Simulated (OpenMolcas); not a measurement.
# Au⁶⁺ among point charges: CASSCF and CASPT2 levels and susceptibility

How does a field of 2 point charges split the states of Au⁶⁺, and what χT follows?

The numbers are computed with OpenMolcas 26.06 (state-averaged CASSCF and CASPT2, spin-orbit coupling by RASSI with atomic mean-field integrals), except any that are marked as measured or tabulated.

## Step 1: Starting point

* Species: Au⁶⁺ (gold, Z = 79, 73 electrons)
* Basis: ANO-RCC-VDZP [7s6p4d2f], 59 functions
* Scalar Hamiltonian: DKH2, point nucleus
* Inactive shells: 1s 2s 2p 3s 3p 3d 4s 4p 4d 4f 5s 5p
* Active space: 5 electrons in 5 orbitals (5d)
* Some configurations of this space: 5d5
* Orbitals: optimised for each spin and parity, averaged over all roots

The outer shells:

5d5
```
5d [↑ ][↑ ][↑ ][↑ ][↑ ]
```

The ion sits among 2 point charges of -3 e arranged as a linear pair (D∞h), 2.46 Å from the ion.

The work runs as a chain of OpenMolcas steps in one folder; each step below is one input file. Labels, J, g values, rates, χT and fits are worked out afterwards by a script from the matrices that RASSI stores. The input lists half of the charges; inversion (Group=XYZ) makes the rest.

## Step 2: GATEWAY and SEWARD: basis and integrals

The input, a.inp:

```
&GATEWAY
Coord
1

Au 0.0 0.0 0.0
Basis=ANO-RCC-VDZP
Group=XYZ
NoMove
AngMom=0.0 0.0 0.0
AMFI
XField
1 Angstrom 0
0.000000 0.000000 2.460000 -3.000000
&SEWARD
```

On the command line:

```
$ OMP_NUM_THREADS=1 MOLCAS_MEM=1689 MOLCAS_PROJECT=a pymolcas a.inp > a.log
```

The log of the run:

```text
Basis set label: AU.ANO-RCC...7S6P4D2F.

      Electronic valence basis set:
      ------------------
      Associated Effective Charge  79.000000 au
      Associated Actual Charge     79.000000 au
      Nuclear Model: Point charge

      Shell  nPrim  nBasis  Cartesian Spherical Contaminant
         s      24       7        X
         p      21       6        X
         d      15       4                 X
         f      11       2                 X
                  Relativistic Douglas-Kroll-Hess integrals:
                    - DKH order of Hamiltonian: 2
                    - DKH order of Properties : 0
                  Atomic mean-field integrals
```

## Step 3: Reference wave functions, sextets of even parity, 1 root

The input, a.inp:

```
&RASSCF
FileOrb=start.orb
Symmetry=1
Spin=6
nActEl=5 0 0
Inactive=15 19
Ras2=5 0
CIRoot=1 1 1
SDav=1
CIMx=300
Iter=120 100
PrWF=0.3
OrbListing=Nothing
MaxOrb=0
>>> COPY $Project.JobIph JOB001
```

start.orb holds the contracted functions of the basis, ordered by shell, or the orbitals of the step before.

The log of the run:

```text
Wave function specifications:
      -----------------------------

      Number of closed shell electrons          68
      Number of electrons in active shells       5
      Max number of holes in RAS1 space          0
      Max nr of electrons in RAS3 space          0
      Number of inactive orbitals               34
      Number of active orbitals                  5
      Number of secondary orbitals              20
      Spin quantum number                      2.5
      State symmetry                             1
Orbital specifications:
      -----------------------

      Symmetry species                           1   2
                                                ag  au
      Frozen orbitals                            0   0
      Inactive orbitals                         15  19
      Active orbitals                            5   0
      RAS1 orbitals                              0   0
      RAS2 orbitals                              5   0
      RAS3 orbitals                              0   0
      Secondary orbitals                         7  13
      Deleted orbitals                           0   0
      Number of basis functions                 27  32
      Number of CSFs                             1
      Number of root(s) required                 1
      Iter CI   SX   CI       RASSCF       Energy    max ROT     max BLB   max BLB  Level Ln srch  Step   QN
          iter iter root      energy       change     param      element    value   shift minimum  type update
 Nr of preliminary CI iterations:   1
      Total energies have been shifted. Add               -18000.00 au
        1   1    8    1  -991.67900461    0.00E+00   2.37E-01*  18  25 1  7.07E-01*  0.00   0.00    SX    NO
        2   1    7    1  -992.66329989   -9.84E-01*  3.89E-02   10  26 2 -1.28E-01*  0.00   0.00    SX    NO
        3   1    6    1  -992.69249047   -2.92E-02* -1.87E-03    7  23 2  1.23E-02*  0.00   0.00    SX    NO
        4   1    6    1  -992.69257724   -8.68E-05*  2.24E-04   18  24 2  1.78E-03*  0.00   0.00    SX    NO
        5   1    5    1  -992.69257925   -2.01E-06*  7.78E-05   10  26 2  3.61E-04*  0.00   0.80    QN   YES
        6   1    4    1  -992.69257942   -1.66E-07* -3.28E-06   18  21 2 -1.55E-05   0.00   1.02    QN   YES
        7   1    3    1  -992.69257942   -3.09E-10   2.84E-07   18  21 2 -1.58E-06   0.00   1.04    QN   YES
      Convergence after  7 iterations
        8   1    3    1  -992.69257942    0.00E+00   2.84E-07   19  25 2 -7.83E-08   0.00   1.04    QN   YES
      Natural orbitals and occupation numbers for root  1
      sym 1:   1.000000   1.000000   1.000000   1.000000   1.000000
::    RASSCF root number  1 Total energy: -18992.69257942
```

## Step 4: CASSCF: quartets of even parity, 24 roots

The input, a.inp:

```
&RASSCF
FileOrb=start.orb
Symmetry=1
Spin=4
nActEl=5 0 0
Inactive=15 19
Ras2=5 0
CIRoot=24 24 1
SDav=24
CIMx=300
Iter=120 100
PrWF=0.3
OrbListing=Nothing
MaxOrb=0
>>> COPY $Project.JobIph JOB002
```

The log of the run, cut to the lines that bear on the results:

```text
[...]
      Number of active orbitals                  5
[...]
      Spin quantum number                      1.5
[...]
      Active orbitals                            5   0
[...]
      Number of CSFs                            24
      Number of root(s) required                24
[...]
      Convergence after  7 iterations
[...]
      Natural orbitals and occupation numbers for root  1
      sym 1:   1.000000   1.000000   0.274477   1.000000   1.725523
      Natural orbitals and occupation numbers for root  2
      sym 1:   1.725523   1.000000   0.274477   1.000000   1.000000
      Natural orbitals and occupation numbers for root  3
      sym 1:   1.333794   0.666206   1.000000   0.666206   1.333794
::    RASSCF root number  1 Total energy: -18992.56938236
::    RASSCF root number  2 Total energy: -18992.56938236
::    RASSCF root number  3 Total energy: -18992.56280911
[...]
::    RASSCF root number 21 Total energy: -18992.43424248
::    RASSCF root number 22 Total energy: -18992.43424248
::    RASSCF root number 23 Total energy: -18992.41607741
::    RASSCF root number 24 Total energy: -18992.41607741
```

## Step 5: CASSCF: doublets of even parity, 75 roots

The input, a.inp:

```
&RASSCF
FileOrb=start.orb
Symmetry=1
Spin=2
nActEl=5 0 0
Inactive=15 19
Ras2=5 0
CIRoot=75 75 1
SDav=75
CIMx=300
Iter=120 100
PrWF=0.3
OrbListing=Nothing
MaxOrb=0
>>> COPY $Project.JobIph JOB003
```

The log of the run, cut to the lines that bear on the results:

```text
[...]
      Number of active orbitals                  5
[...]
      Spin quantum number                      0.5
[...]
      Active orbitals                            5   0
[...]
      Number of CSFs                            75
      Number of root(s) required                75
[...]
      Convergence after  6 iterations
[...]
      Natural orbitals and occupation numbers for root  1
      sym 1:   1.281075   1.000000   0.437850   1.000000   1.281075
      Natural orbitals and occupation numbers for root  2
      sym 1:   1.281075   1.000000   0.437850   1.000000   1.281075
      Natural orbitals and occupation numbers for root  3
      sym 1:   1.287446   0.805262   0.814583   0.805262   1.287446
::    RASSCF root number  1 Total energy: -18992.49636140
::    RASSCF root number  2 Total energy: -18992.49636140
::    RASSCF root number  3 Total energy: -18992.49617400
[...]
::    RASSCF root number 27 Total energy: -18992.46259332
::    RASSCF root number 28 Total energy: -18992.46043805
::    RASSCF root number 29 Total energy: -18992.46043805
::    RASSCF root number 30 Total energy: -18992.45087186
```

## Step 6: RASSI: spin-orbit coupling between the states

The input, a.inp:

```
&RASSI
NrOfJobIphs=3 1 24 75
1
1 2 3 4 5 6 7 8 9 10 11 12 13 14 15 16 17 18 19 20 21 22 23 24
1 2 3 4 5 6 7 8 9 10 11 12 13 14 15 16 17 18 19 20 21 22 23 24 25 26 27
28 29 30 31 32 33 34 35 36 37 38 39 40 41 42 43 44 45 46 47 48 49 50 51
52 53 54 55 56 57 58 59 60 61 62 63 64 65 66 67 68 69 70 71 72 73 74 75
IphNames
JOB001
JOB002
JOB003
EJob
SpinOrbit
DIPRint=1.0
SOCoupling=1000.0
Subsets=2
Property=9
'ANGMOM' 1 'ANGMOM' 2 'ANGMOM' 3 'MLTPL  1' 1 'MLTPL  1' 2 'MLTPL  1' 3
'AMFI' 1 'AMFI' 2 'AMFI' 3
SOProperty=3
'ANGMOM' 1 'ANGMOM' 2 'ANGMOM' 3
```

The log of the run, cut to the lines that bear on the results:

```text
SPIN-FREE ENERGIES:
  (Shifted by EMIN (a.u.) =     -18992.6925794164)
 SF State       Relative EMIN(au)   Rel lowest level(eV)    D:o, cm**(-1)      L_eff
     1             0.0000000000        0.0000000000              0.0000         0.0
     2             0.1231970542        3.3523626273          27038.6281         3.6
     3             0.1231970542        3.3523626273          27038.6281         3.6
     4             0.1297703104        3.5312300388          28481.2910         3.9
     5             0.1297703104        3.5312300388          28481.2910         3.9
     6             0.1378014999        3.7497698399          30243.9334         3.5
     7             0.1378014999        3.7497698399          30243.9334         3.5
     8             0.1428006717        3.8858042341          31341.1248         2.3
     9             0.1428006717        3.8858042341          31341.1248         2.3
    10             0.1454477700        3.9578354486          31922.0957         4.0
[...]
Eigenvalues of complex Hamiltonian:
   -----------------------------------
  (Shifted by EMIN (a.u.) =     -18992.6925794164)
 SO State       Relative EMIN(au)   Rel lowest level(eV)    D:o, cm**(-1)     J-value
     1            -0.0387317081        0.0000000000              0.0000         1.2
     2            -0.0387317081        0.0000000000              0.0000         1.2
     3            -0.0342387270        0.1222602425            986.0954         2.1
     4            -0.0342387270        0.1222602425            986.0954         2.1
     5            -0.0324128731        0.1719442584           1386.8240         2.5
     6            -0.0324128731        0.1719442584           1386.8240         2.5
     7             0.0384355811        2.0998289121          16936.2624         1.3
     8             0.0384355811        2.0998289121          16936.2624         1.3
     9             0.0643541321        2.8051086133          22624.7268         2.1
    10             0.0643541321        2.8051086133          22624.7268         2.1
    11             0.0695923451        2.9476476500          23774.3816         2.0
[...]
```

These steps: 27 s of run time, 1 thread of Intel Xeon Platinum 8375C at 2.90GHz (Ice Lake), shared host.

States without spin-orbit coupling:

```csv
state,degeneracy,E (cm-1),free-ion L (%)
6Sigma,1,0,S (100)
4Delta,2,27039,G (65)
4Phi,2,28481,G (87)
4Pi,2,30244,G (67)
4Pi,2,31341,P (44)
4Sigma,1,31922,G (100)
4Gamma,2,32181,G (100)
4Delta,2,36081,D (67)
4Sigma,1,37656,P (100)
4Sigma,1,39756,D (100)
2Gamma,2,43065,I (64)
2Sigma,1,43106,I (88)
2Pi,2,43210,I (86)
2Delta,2,43831,I (93)
2Phi,2,43859,I (83)
4Pi,2,44122,P (47)
2H,2,44587,I (89)
2I,2,46184,I (100)
2Delta,2,46999,D (32)
2Sigma,1,47422,F (76)
2Pi,2,48015,F (51)
2Phi,2,48709,F (62)
2Pi,2,49263,D (68)
2Sigma,1,49698,D (79)
```

With spin-orbit coupling:

| E (cm-1) | Degeneracy | 2S+1 | g |
| --- | --- | --- | --- |
| 0.0 | 2 | 6 | 0.00 0.00 9.29 |
| 986.1 | 2 | 6 | 0.00 0.00 5.70 |
| 1387 | 2 | 6 | 1.91 5.75 5.75 |
| 16936 | 2 | 4 | 0.00 0.00 6.12 |
| 22625 | 2 | 4 | 0.00 0.00 3.34 |
| 23774 | 2 | 4 | 0.00 0.00 9.24 |
| 25924 | 2 | 4 | 0.00 0.00 3.13 |
| 26173 | 2 | 4 | 1.12 2.80 2.80 |
| 27841 | 2 | 4 | 0.00 0.00 11.35 |
| 28686 | 2 | 4 | 0.00 0.00 6.14 |
| 29387 | 2 | 4 | 0.00 0.00 8.43 |
| 30188 | 2 | 4 | 0.00 0.00 6.01 |
| 30672 | 2 | 4 | 0.02 2.23 2.23 |
| 31515 | 2 | 4 | 0.00 0.00 4.10 |
| 31878 | 2 | 4 | 0.47 2.92 2.92 |
| 31910 | 2 | 4 | 1.71 2.21 2.21 |
| 32647 | 2 | 4 | 0.00 0.00 2.14 |
| 33149 | 2 | 4 | 0.00 0.00 13.16 |
| 34018 | 2 | 4 | 0.00 0.00 6.40 |
| 34842 | 2 | 4 | 0.00 0.00 3.58 |
| 35048 | 2 | 4 | 0.00 0.00 3.70 |
| 35735 | 2 | 4 | 1.09 1.48 1.48 |
| 35858 | 2 | 4 | 0.00 0.00 9.92 |
| 36159 | 2 | 4 | 0.00 0.00 4.24 |

The table of states holds 24 of 58 computed; the rest, higher up, is left out. Principal g values are given for doublets only; a zero marks a field direction without first-order Zeeman splitting.

Powder χT (cm³ K/mol): 2.70 at 2 K, 2.71 at 5 K, 2.72 at 10 K, 2.73 at 20 K, 2.78 at 50 K, 2.86 at 100 K, 2.93 at 150 K, 3.01 at 200 K, 3.09 at 250 K, 3.16 at 300 K.

[end of part 1 of 2]
